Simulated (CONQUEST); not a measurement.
Runs of CONQUEST 1.3 on CdPd. It takes space group P4/mmm (No. 123, tetragonal). The conventional cell has a = 3.028 Å, b = 3.028 Å, c = 3.631 Å, α = 90.00°, β = 90.00°, γ = 90.00°. Around Cd (site symmetry 4/mmm) lie 8 Pd at 2.81 Å and 4 Cd at 3.03 Å. Around Pd (site symmetry 4/mmm) lie 8 Cd at 2.81 Å and 4 Pd at 3.03 Å. 

| task | level | potentials or basis | spin | cell | k mesh | smearing | other keys | mesh quality | gap on the mesh (eV) | pressure (GPa) |
| --- | --- | --- | --- | --- | --- | --- | --- | --- | --- | --- |
| single point | PW91 | PseudoDojo NC PBE, DZP, grid cutoff 80 Ha | collinear, ferromagnetic start | as given | 7 × 7 × 6 | fermi-dirac 0.027 eV | - | not flagged | none | 7.7 |
| single point | OLYP | PseudoDojo NC PBEsol, DZP, grid cutoff 120 Ha | off | edges of the box strained at random at fixed volume | 6 × 5 × 5 | fermi-dirac 0.1 eV | - | coarse | none | 7.9 |
| density of states | BLYP | PseudoDojo NC PBE, DZP, grid cutoff 100 Ha | off | atoms moved at random, drawn with an rms of 0.05 Å | 6 × 6 × 5 | fermi-dirac 0.1 eV | - | not flagged | none | - |
| density of states | LDA-PZ | PseudoDojo NC LDA, DZP, grid cutoff 80 Ha | off | atoms moved at random, drawn with an rms of 0.05 Å | 9 × 9 × 7 | fermi-dirac 0.01 eV | Diag.GammaCentred = F; SC.AbsResidual = T; … | not flagged | none | - |
| single point | LDA-GTH | PseudoDojo NC LDA, DZP, grid cutoff 80 Ha | off | volume scaled by 0.88 | 6 × 6 × 5 | fermi-dirac 0.1 eV | - | coarse | none | (a) |

Task: Estimate the missing entries.

Result: (a) 19.4.

Caveats: some runs use coarse meshes; the basis of atomic orbitals isn't converged, which shifts pressures, moduli and gaps; the potentials were made for another functional, which shifts forces and pressure (some runs).

A k mesh can miss the band edges, and the runs leave out spin-orbit coupling on Cd, Pd.

A gap of «none» marks a metal or a gap under the smearing width.

Run times: 5 timed runs behind this took 27 s to 1.8 min of wall time each (median 30 s), on one thread of Intel Xeon 6975P-C (Granite Rapids). Among them: OLYP single point, 27 s; LDA-GTH single point, 30 s; PW91 single point, 1.8 min. Launch command of the longest: `Conquest`. Each time covers all that its run computed. The hosts were shared with other jobs.
